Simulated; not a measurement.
# Al₂H₆O₂: inputs that go wrong

Aim: try 3 inputs for Al₂H₆O₂ as typed, read how each ends, and find what has to change.

The runs use an electronic-structure code, Gaussian basis; the settings change from run to run.

## Step 1: The relaxed structure

The geometry comes from an earlier relaxation with PBE0-D4 in a triple-zeta def2 set; it is a stationary point, not always the lowest conformer.

SMILES `[OH+]1[AlH2-][OH+][AlH2-]1`, 10 atoms, charge 0, spin multiplicity 1.

Atoms are counted from 1 here; the program's logs count them from 0.

Bond lengths: O1–Al2 1.857 Å, O1–Al4 1.857 Å, O1–H5 0.957 Å, Al2–O3 1.857 Å, Al2–H6 1.585 Å, Al2–H7 1.585 Å, O3–Al4 1.857 Å, O3–H8 0.957 Å, Al4–H9 1.585 Å, Al4–H10 1.585 Å. Angles: Al2–O1–Al4 98.5°, Al2–O1–H5 122.7°, Al4–O1–H5 122.7°, O1–Al2–O3 81.5°, O1–Al2–H6 109.0°, O1–Al2–H7 113.8°, O3–Al2–H6 113.8°, O3–Al2–H7 109.0°, H6–Al2–H7 122.5°, Al2–O3–Al4 98.5°, Al2–O3–H8 122.7°, Al4–O3–H8 122.7°, O1–Al4–O3 81.5°, O1–Al4–H9 113.8°, O1–Al4–H10 109.0°, O3–Al4–H9 109.0°, O3–Al4–H10 113.8°, H9–Al4–H10 122.5°.

## Step 2: Attempt 1

File in.yaml:

```yaml
crystal:
  periodic: [false, false, false]
  atoms:
    - {symbol: O, position_ang: [-0.632217, 0.316660, -0.198519]}
    - {symbol: Al, position_ang: [-0.435039, -0.464582, 0.644346]}
    - {symbol: O, position_ang: [0.632150, -0.316792, 0.198370]}
    - {symbol: Al, position_ang: [0.372886, 0.398299, -0.751688]}
    - {symbol: H, position_ang: [-1.116991, 0.322307, -0.554970]}
    - {symbol: H, position_ang: [-0.943780, -1.431969, 0.479645]}
    - {symbol: H, position_ang: [-0.341223, -0.000974, 1.759349]}
    - {symbol: H, position_ang: [1.303194, -0.276675, 0.475436]}
    - {symbol: H, position_ang: [0.943622, 1.227480, -0.479211]}
    - {symbol: H, position_ang: [0.398310, 0.001424, -1.759467]}
basis:
  gaussian: {orbitals: def2-TZVP}
magnetization: {spin_polarized: true, initial_magnetization: 0}
hamiltonian: {xc: {name: B2PLYP}}
scf: {lower_state_search: off}
```

The run is started by

```console
$ dft run in.yaml --threads 4 --pin off --events-out ev --progress --plain --max-ram 10444MiB
```

Standard output:

```text
Functional definition: B2PLYP
  name "B2PLYP"
  cite "Grimme, J. Chem. Phys. 124, 034108 (2006) doi:10.1063/1.2148954"
  cite "Becke, Phys. Rev. A 38, 3098 (1988) doi:10.1103/PhysRevA.38.3098"
  cite "Lee, Yang & Parr, Phys. Rev. B 37, 785 (1988) doi:10.1103/PhysRevB.37.785"
  parameter a = 0.53
  parameter c = 0.27
  exchange = (1 - a)*b88_x + a*exact_x
  correlation = (1 - c)*lyp_c + c*(mp2_os + mp2_ss)
these checks for a lower state are left out or cut short: stability, starts, cluster_reference, orbital_swaps, neighbouring_geometries, increment
1148 factors; integrals over basis functions are off by at most 1.3e-3 eV
mean field evaluation 1: about -17277.2457 eV, gradient 8.7e1 eV
mean field evaluation 2: about -17277.6599 eV, gradient 8.7e1 eV
mean field evaluation 4: about -17295.8422 eV, gradient 6.3e0 eV
mean field evaluation 8: about -17295.9763 eV, gradient 7.2e-2 eV
mean field evaluation 16: about -17295.9764 eV, gradient 5.0e-6 eV
mean field -17295.97635698 eV, -635.6154074853 hartree, gradient 5.1e-6 eV, S^2 0.000000; 0 other end points of the search recorded, 0 dependent functions left out
12 core orbitals not correlated: weight in the atoms' cores, before any rotation towards them, 0.982 or more for the frozen orbitals, at most 0.012 for the correlated occupied ones
reference -17295.97652411 eV, -635.6154136271 hartree; 12, 12 occupied and 148, 148 virtual orbitals, 1148 factors
second order -19.76988764 eV of doubles, -0.00000000 eV of singles
Total energy: -17301.31439377 eV, -635.8115767190 hartree
Checks for a lower state left out: stability, starts, cluster_reference, orbital_swaps, neighbouring_geometries, increment
```

It took 4.7 s on 4 threads of Arm Neoverse N1, shared host; peak memory 0.46 GiB.

What is wrong: The run converged, but a converged run isn't a right one. The geometry is squeezed well below its size. The shortest distance is 0.60 Å (O1–H5), against 0.96 Å in the relaxed molecule. Its energy is no property of the relaxed molecule. To mend it, use the relaxed coordinates.

## Step 3: Attempt 2

File in.yaml:

```yaml
crystal:
  periodic: [false, false, false]
  atoms:
    - {symbol: O, position_ang: [-0.708083, 0.354659, -0.190579]}
    - {symbol: Al, position_ang: [-0.487243, -0.445999, 0.841946]}
    - {symbol: O, position_ang: [0.708008, -0.413942, 0.190435]}
    - {symbol: Al, position_ang: [0.417632, 0.520445, -0.841891]}
    - {symbol: H, position_ang: [-1.459534, 0.309415, -0.532771]}
    - {symbol: H, position_ang: [-1.057034, -1.374690, 0.626736]}
    - {symbol: H, position_ang: [-0.382170, -0.001091, 1.688975]}
    - {symbol: H, position_ang: [1.459577, -0.361522, 0.621237]}
    - {symbol: H, position_ang: [1.056857, 1.603907, -0.536716]}
    - {symbol: H, position_ang: [0.382377, 0.001595, -1.970603]}
basis:
  gaussian: {orbitals: x2c-TZVPPall, fitting: {mean_field: def2-universal-jkfit}}
hamiltonian: {xc: {name: wPBEh}}
output: {forces: true}
```

The command is unchanged.

Standard output (excerpt; [...] marks lines left out):

```text
Functional definition: wPBEh
  name "wPBEh"
  cite "Heyd, Scuseria & Ernzerhof, J. Chem. Phys. 118, 8207 (2003) doi:10.1063/1.1564060"
  cite "Krukau, Vydrov, Izmaylov & Scuseria, J. Chem. Phys. 125, 224106 (2006) doi:10.1063/1.2404663"
  cite "Heyd & Scuseria, J. Chem. Phys. 120, 7274 (2004) doi:10.1063/1.1668634"
  cite "Ernzerhof & Perdew, J. Chem. Phys. 109, 3313 (1998) doi:10.1063/1.476928"
  cite "Perdew, Burke & Ernzerhof, Phys. Rev. Lett. 77, 3865 (1996) doi:10.1103/PhysRevLett.77.3865"
  parent pbe
[...]
518 factors; integrals over basis functions are off by at most 9.1e-1 eV
518 factors; integrals over basis functions are off by at most 1.8e-7 eV
[...]
mean field -17375.36092825 eV, -638.5327366704 hartree, gradient 5.2e-5 eV, S^2 0.000000; 0 other end points of the search recorded, 0 dependent functions left out
[...]
Relativity: scalar
Atom 0 at    -0.708083     0.354659    -0.190579 Å, force   -34.145706    19.334598    -6.910819 eV/Å
Atom 1 at    -0.487243    -0.445999     0.841946 Å, force   -10.893864   -20.345419     9.395636 eV/Å
Atom 2 at     0.708008    -0.413942     0.190435 Å, force    30.322227   -15.172855     1.221930 eV/Å
Atom 3 at     0.417632     0.520445    -0.841891 Å, force    22.050940    13.609066   -22.481641 eV/Å
Atom 4 at    -1.459534     0.309415    -0.532771 Å, force   -10.871499     0.436050    -4.681649 eV/Å
Atom 5 at    -1.057034    -1.374690     0.626736 Å, force    -9.869163   -15.643835    -2.811615 eV/Å
Atom 6 at    -0.382170    -0.001091     1.688975 Å, force     3.270128    15.562788    31.092756 eV/Å
Atom 7 at     1.459577    -0.361522     0.621237 Å, force     6.492306    -0.587792     3.070992 eV/Å
Atom 8 at     1.056857     1.603907    -0.536716 Å, force     3.851734     6.481989     1.293080 eV/Å
Atom 9 at     0.382377     0.001595    -1.970603 Å, force    -0.207103    -3.674591    -9.188671 eV/Å
Dipole moment:    -0.076915    -0.007168     0.044094 e Å
```

Run time: 5.5 s. Hardware: 4 threads of Arm Neoverse N1, shared host; peak memory 0.56 GiB.

What is wrong: It ended without an error, which proves nothing about the input. The geometry is squeezed well below its size. The shortest distance is 0.83 Å (O1–H5), against 0.96 Å in the relaxed molecule. Its coordinates are also moved off the relaxed structure. Its energy is no property of the relaxed molecule. Cure: use the relaxed coordinates.

## Step 4: Attempt 3

File in.yaml:

```yaml
crystal:
  periodic: [false, false, false]
  atoms:
    - {symbol: O, position_ang: [-2.318129, 1.161087, -0.623918]}
    - {symbol: Al, position_ang: [-1.367265, -1.460116, 2.362603]}
    - {symbol: O, position_ang: [2.317884, -1.161571, 0.623447]}
    - {symbol: Al, position_ang: [1.367249, 1.460431, -2.362449]}
    - {symbol: H, position_ang: [-4.095632, 1.012966, -1.744190]}
    - {symbol: H, position_ang: [-2.966166, -4.500474, 1.758697]}
    - {symbol: H, position_ang: [-1.251150, -0.003061, 5.529383]}
    - {symbol: H, position_ang: [4.095753, -1.014476, 1.743266]}
    - {symbol: H, position_ang: [2.965670, 4.500760, -1.757107]}
    - {symbol: H, position_ang: [1.251830, 0.004475, -5.529754]}
basis:
  gaussian: {orbitals: pcseg-2}
total_charge: 1
magnetization: {spin_polarized: true, initial_magnetization: 1}
hamiltonian: {xc: {name: HSE06}}
```

Same command.

Standard output (excerpt; [...] marks lines left out):

```text
Functional definition: HSE06
  name "HSE06"
  cite "Heyd, Scuseria & Ernzerhof, J. Chem. Phys. 118, 8207 (2003) doi:10.1063/1.1564060"
  cite "Krukau, Vydrov, Izmaylov & Scuseria, J. Chem. Phys. 125, 224106 (2006) doi:10.1063/1.2404663"
  cite "Heyd & Scuseria, J. Chem. Phys. 120, 7274 (2004) doi:10.1063/1.1668634"
  cite "Ernzerhof & Perdew, J. Chem. Phys. 109, 3313 (1998) doi:10.1063/1.476928"
  cite "Perdew, Burke & Ernzerhof, Phys. Rev. Lett. 77, 3865 (1996) doi:10.1103/PhysRevLett.77.3865"
  parent pbe
[...]
  # The whole range is PBE's own exchange, as in plane waves. The composition of these papers is wPBEh.
[...]
1168 factors; their error is unknown
96 factors; integrals over basis functions are off by at most 1.1e-5 eV
[...]
mean field -17344.34443689 eV, -637.3929016367 hartree, gradient 7.3e-6 eV, S^2 4.802806; 12 other end points of the search recorded, 0 dependent functions left out
reference -17344.34458643 eV, -637.3929071322 hartree; 24, 23 occupied and 188, 189 virtual orbitals, 1168 factors
Total energy: -17344.34458643 eV, -637.3929071322 hartree
```

It took 83 s on 4 threads of Arm Neoverse N1, shared host; peak memory 0.77 GiB.

Diagnosis: It ended without an error, which proves nothing about the input. The geometry is stretched to more than twice its size. The shortest distance is 2.11 Å (O3–H8), against 0.96 Å in the relaxed molecule. It also asks for charge 1 and multiplicity 2, another species or state than the molecule above. Its energy is no property of the relaxed molecule. Cure: use the relaxed coordinates, and set charge and spin to those of the species named.

## Step 5: How the tries ended

| attempt | level | ended | cause | time |
| --- | --- | --- | --- | --- |
| 1 | B2PLYP/def2-TZVP | converged | the geometry is squeezed well below its size | 4.7 s |
| 2 | wPBEh/x2c-TZVPPall | converged | the geometry is squeezed well below its size | 5.5 s |
| 3 | HSE06/pcseg-2 | converged | the geometry is stretched to more than twice its size | 83 s |

In words: 3 converged. The dangerous case is the input that converges on a wrong geometry, charge, spin, basis or grid: often only a look at the input shows it.
